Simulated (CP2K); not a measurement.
## MoPd under changes of volume

One of the cells (15.492 Å³/atom); the others are scaled copies at fixed shape and fractional positions:

```xyz
2
Lattice="4.9134 0.0000 0.0000 4.1296 2.6623 0.0000 4.1296 1.2158 2.3685" Properties=species:S:1:pos:R:3 pbc="T T T"
Pd    6.5863    1.9391    1.1843
Mo    0.0000    0.0000    0.0000
```

The cell comes from a database or a generator and needn't be the stable form of this composition.

| Property | Result |
| --- | --- |
| Program | CP2K 2026.2 |
| Functional | PBE |
| Potentials or basis | POTENTIAL_UZH Pd GTH-PBE-q18, Mo GTH-PBE-q14; TZVP-MOLOPT-PBE-GTH basis |
| Density cutoff | 6803 eV |
| k mesh | 11 × 11 × 11 |
| Occupations | fermi-dirac, width 0.05 eV |
| Spin | no spin polarisation |

```csv
volume (Å³/atom),energy over the lowest point (meV/atom),pressure (GPa)
14.562,45.95,16.4
14.872,20.19,10.5
15.182,5.27,5.2
15.492,0.00,0.5
15.801,3.33,-3.7
16.111,14.32,-7.4
16.421,?,?
```

Q: What does the run at 16.421 Å³/atom give?

A: Energy over the lowest point 32.11 meV/atom; pressure -10.8 GPa.

Worked out: A Birch-Murnaghan fit of order 3 (a polynomial in V^(-2/3)) to the other rows has its minimum at 15.52 Å³/atom with B0 = V·E''(V) = 220 GPa and B' = 4.8 at fixed shape and positions, which overstates the stiffness. It gives 32.16 meV/atom at 16.421 Å³/atom, against the run's 32.11, and -dE/dV = -10.9 GPa, against -10.8.

Energies are extrapolated to zero smearing.

Caveats: the basis of atomic orbitals isn't converged, which shifts pressures, moduli and gaps.

Time and hardware: 7 timed runs behind this (PBE single point; inputs of 2 atoms) needed 3.3 to 6.2 min of wall time each (median 4.3 min), on one thread of AMD EPYC 9R45 (Zen 5). Launch command: `OMP_NUM_THREADS=1 cp2k.psmp -i mopd_eos.inp -o mopd_eos.out`. The hosts were shared with other jobs.
